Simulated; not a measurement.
**HBrCl (doublet): correlated methods under varied settings at distance Cl1–H2 along a hydrogen transfer = 1.478 Å**

What do other methods and options give for HBrCl (doublet) at this geometry, and how long do they take?

Method: the settings change from run to run; program: unnamed code, Gaussian basis.

15 further runs of the same task are left out: 14 that didn't finish, 1 set aside as unsound or not needed.

## 1. The system

The geometry derives from fragments relaxed apart (PBE0/def2-TZVP) and kept rigid, so it is no stationary point. A hydrogen atom is moved between rigid fragments. No spin-orbit coupling is included. The filled d shell of Br may be among the frozen orbitals whatever the setting's name suggests; the logs give the count.

3 atoms, charge 0, spin multiplicity 2.

Atoms are counted from 1 here; the program's logs count them from 0.

Bond lengths: Cl1–H2 1.478 Å, H2–Br3 1.679 Å. Angles: Cl1–H2–Br3 180.0°.

Geometry (Å):

```csv
atom,x (Å),y (Å),z (Å)
Cl1,0.00000,0.00000,-1.54500
H2,0.00000,0.00000,-0.06700
Br3,0.00000,0.00000,1.61200
```

## 2. BCCD on ROHF/cc-pVDZ

Contents of in.yaml:

```yaml
crystal:
  periodic: [false, false, false]
  atoms:
    - {symbol: Cl, position_ang: [0.000000, 0.000000, -1.545000]}
    - {symbol: H, position_ang: [0.000000, 0.000000, -0.067000]}
    - {symbol: Br, position_ang: [0.000000, 0.000000, 1.612000]}
basis:
  gaussian: {orbitals: cc-pVDZ}
magnetization: {spin_polarized: false, initial_magnetization: 1}
correlation: {method: bccd, electrons: outside_noble_gas}
scf: {lower_state_search: off}
```

Started as:

```
$ dft run in.yaml --threads 1 --pin off --events-out ev --progress --plain --max-ram 2393MiB
```

What it wrote, shortened:

```text
Functional definition: HF
  name "HF"
  cite "Fock, Z. Phys. 61, 126 (1930) doi:10.1007/BF01340294"
  parent pbe
[...]
557 factors; integrals over basis functions are off by at most 1.7e-3 eV
[...]
mean field -82515.96014476 eV, -3032.4056039933 hartree, gradient 1.6e-6 eV, S^2 0.750000; 0 other end points of the search recorded, 0 dependent functions left out
19 core orbitals not correlated: weight in the atoms' cores, before any rotation towards them, 1.000 or more for the frozen orbitals, at most 0.000 for the correlated occupied ones
reference -82515.96014476 eV, -3032.4056039933 hartree; 8, 7 occupied and 23, 24 virtual orbitals, 557 factors
second order -7.07714860 eV of doubles, -0.11975990 eV of singles
cycle   1  -7.78864033 eV  change   -5.9e-1 eV  update   5.5e-2
[...]
cycle  10  -7.96963431 eV  change   -2.2e-6 eV  update   7.5e-6
Total energy: -82523.92977907 eV, -3032.6984826521 hartree
Checks for a lower state left out: stability, starts, cluster_reference, orbital_swaps, neighbouring_geometries, increment
```

It took 1.2 s on 1 thread of Arm Neoverse V1, shared host.

From the report: correlation -7.9696 eV; largest double amplitude 0.08.

## 3. HF/cc-pVDZ

in.yaml, as its differences from that of step 2:

```diff
@@ -9,3 +9,3 @@
 magnetization: {spin_polarized: false, initial_magnetization: 1}
-correlation: {method: bccd, electrons: outside_noble_gas}
-scf: {lower_state_search: off}
+hamiltonian: {xc: hf}
+output: {orbitals: {seedname: orbitals}}
```

Same command.

What it wrote:

```text
Functional definition: HF
  name "HF"
  cite "Fock, Z. Phys. 61, 126 (1930) doi:10.1007/BF01340294"
  parent pbe
  exchange = exact_x
  correlation = 0
557 factors; integrals over basis functions are off by at most 1.7e-3 eV
mean field evaluation 1: about -82515.4166 eV, gradient 1.1e1 eV
mean field evaluation 2: about -82515.4178 eV, gradient 1.1e1 eV
mean field evaluation 4: about -82515.9354 eV, gradient 1.2e0 eV
mean field evaluation 8: about -82515.9601 eV, gradient 1.4e-2 eV
mean field evaluation 16: about -82515.9601 eV, gradient 4.4e-6 eV
mean field evaluation 32: about -82515.9380 eV, gradient 3.0e-2 eV
mean field evaluation 64: about -82515.9341 eV, gradient 1.2e0 eV
mean field -82515.96014476 eV, -3032.4056039933 hartree, gradient 4.3e-6 eV, S^2 0.750000; 1 other end points of the search recorded, 0 dependent functions left out
reference -82515.96014476 eV, -3032.4056039933 hartree; 27, 26 occupied and 23, 24 virtual orbitals, 557 factors
Total energy: -82515.96014476 eV, -3032.4056039933 hartree
```

Run time: 1.3 s. Hardware: 1 thread of Arm Neoverse V1, shared host.

## 4. MRCISD+Q(5,4)/STO-3G

in.yaml, as its differences from that of step 3:

```diff
@@ -7,5 +7,4 @@
 basis:
-  gaussian: {orbitals: cc-pVDZ}
+  gaussian: {orbitals: STO-3G}
 magnetization: {spin_polarized: false, initial_magnetization: 1}
-hamiltonian: {xc: hf}
-output: {orbitals: {seedname: orbitals}}
+correlation: {method: fic_mrcisd_q, electrons: valence, active_space: {window: {electrons: 5, orbitals: 4}}}
```

Same command.

What it wrote, shortened:

```text
Functional definition: HF
  name "HF"
  cite "Fock, Z. Phys. 61, 126 (1930) doi:10.1007/BF01340294"
  parent pbe
[...]
282 factors; integrals over basis functions are off by at most 1.7e-5 eV
[...]
mean field -81627.29137397 eV, -2999.7476290281 hartree, gradient 5.5e-7 eV, S^2 0.750000; 7 other end points of the search recorded, 0 dependent functions left out
reference -81627.29137397 eV, -2999.7476290281 hartree; 27, 26 occupied and 1, 2 virtual orbitals, 282 factors
state -81628.02526458 eV, -2999.7745990105 hartree
contracted CI cycle   1: correlation 0.00000000 eV, 0.0000000000 hartree, residual 1.42e0 eV
contracted CI cycle   2: correlation -0.04447333 eV, -0.0016343649 hartree, residual 2.70e-1 eV
contracted CI cycle   3: correlation -0.04643697 eV, -0.0017065272 hartree, residual 7.68e-2 eV
contracted CI cycle   4: correlation -0.04656551 eV, -0.0017112508 hartree, residual 1.68e-2 eV
contracted CI cycle   5: correlation -0.04657027 eV, -0.0017114258 hartree, residual 2.96e-3 eV
contracted CI cycle   6: correlation -0.04657049 eV, -0.0017114340 hartree, residual 1.57e-3 eV
state -81628.02526458 eV, -2999.7745990105 hartree; corrected -81628.07189390 eV, -2999.7763126063 hartree
Total energy: -81628.07189390 eV, -2999.7763126063 hartree
```

Wall time 2.5 s (1 thread of Arm Neoverse V1, shared host).

From the report: 24 determinants; active occupations 2.00, 1.96, 1.00, 0.04.

## 5. BCCD(T)/6-31G

Contents of in.yaml:

```yaml
crystal:
  periodic: [false, false, false]
  atoms:
    - {symbol: Cl, position_ang: [0.000000, 0.000000, -1.545000]}
    - {symbol: H, position_ang: [0.000000, 0.000000, -0.067000]}
    - {symbol: Br, position_ang: [0.000000, 0.000000, 1.612000]}
basis:
  gaussian: {orbitals: 6-31G}
magnetization: {spin_polarized: true, initial_magnetization: 1}
hamiltonian: {xc: {name: r2SCAN}}
correlation: {method: bccd_t, electrons: outside_noble_gas}
```

Launched as before.

What it wrote, shortened:

```text
Functional definition: r2SCAN
  name "r2SCAN"
  cite "Furness, Kaplan, Ning, Perdew & Sun, J. Phys. Chem. Lett. 11, 8208 (2020) doi:10.1021/acs.jpclett.0c02405"
  cite "Furness, Kaplan, Ning, Perdew & Sun, J. Phys. Chem. Lett. 11, 9248 (2020) doi:10.1021/acs.jpclett.0c03077"
  parent r2scan
[...]
431 factors; integrals over basis functions are off by at most 7.5e-4 eV
[...]
mean field -82571.18790463 eV, -3034.4351867337 hartree, gradient 2.9e-6 eV, S^2 0.751215; 15 other end points of the search recorded, 0 dependent functions left out
19 core orbitals not correlated: weight in the atoms' cores, before any rotation towards them, 1.000 or more for the frozen orbitals, at most 0.000 for the correlated occupied ones
reference -82504.79797857 eV, -3031.9954019519 hartree; 8, 7 occupied and 17, 18 virtual orbitals, 431 factors
second order -2.85428780 eV of doubles, -0.28298576 eV of singles
cycle   1  -3.11874777 eV  change   -5.7e-1 eV  update   6.3e-2
[...]
cycle  41  -3.40825696 eV  change   -3.0e-6 eV  update   4.0e-6
perturbative correction -0.05694201 eV, -0.0020925802 hartree
WARN: these amplitudes may be one of several solutions (largest doubles amplitude 0.05, level shift 5.31 eV)
Total energy: -82508.26317753 eV, -3032.1227456650 hartree
```

Wall time 55 s (1 thread of Arm Neoverse V1, shared host).

From the report: ⟨S²⟩ of the determinant 0.751 (pure doublet: 0.75); correlation -3.4652 eV; largest double amplitude 0.05. The report flags that the cluster equations may have other roots.

## 6. All runs side by side

Where basis and cores are those of an earlier UCCSDT(Q)/cc-pVDZ run (-82524.1064 eV), and the state is the same kind, the miss against it is given. † marks a result that the program doubts.

```csv
level,correlated,functions,energy (eV),from UCCSDT(Q) (meV),time
BCCD on ROHF/cc-pVDZ,outside noble gas,50,-82523.9298,176.6,1.2 s
HF/cc-pVDZ,,50,-82515.9601,8146.3,1.3 s
"MRCISD+Q(5,4)/STO-3G",valence,28,-81628.0719,,2.5 s
BCCD(T)/6-31G (on r2SCAN orbitals) †,outside noble gas,44,-82508.2632,,55 s
```

## 7. Outcome

```
quantity                                       value
    runs                                           4
quickest                 BCCD on ROHF/cc-pVDZ, 1.2 s
 slowest  BCCD(T)/6-31G (on r2SCAN orbitals) †, 55 s
```

In words: Total energies in different bases, with other cores or another treatment of relativity can't be set against each other. BCCD(T)/6-31G (on r2SCAN orbitals) † took 45 times as long as BCCD on ROHF/cc-pVDZ; the jobs differ in more than the method. Hartree-Fock, CASSCF and CASCI lack dynamic correlation by design.
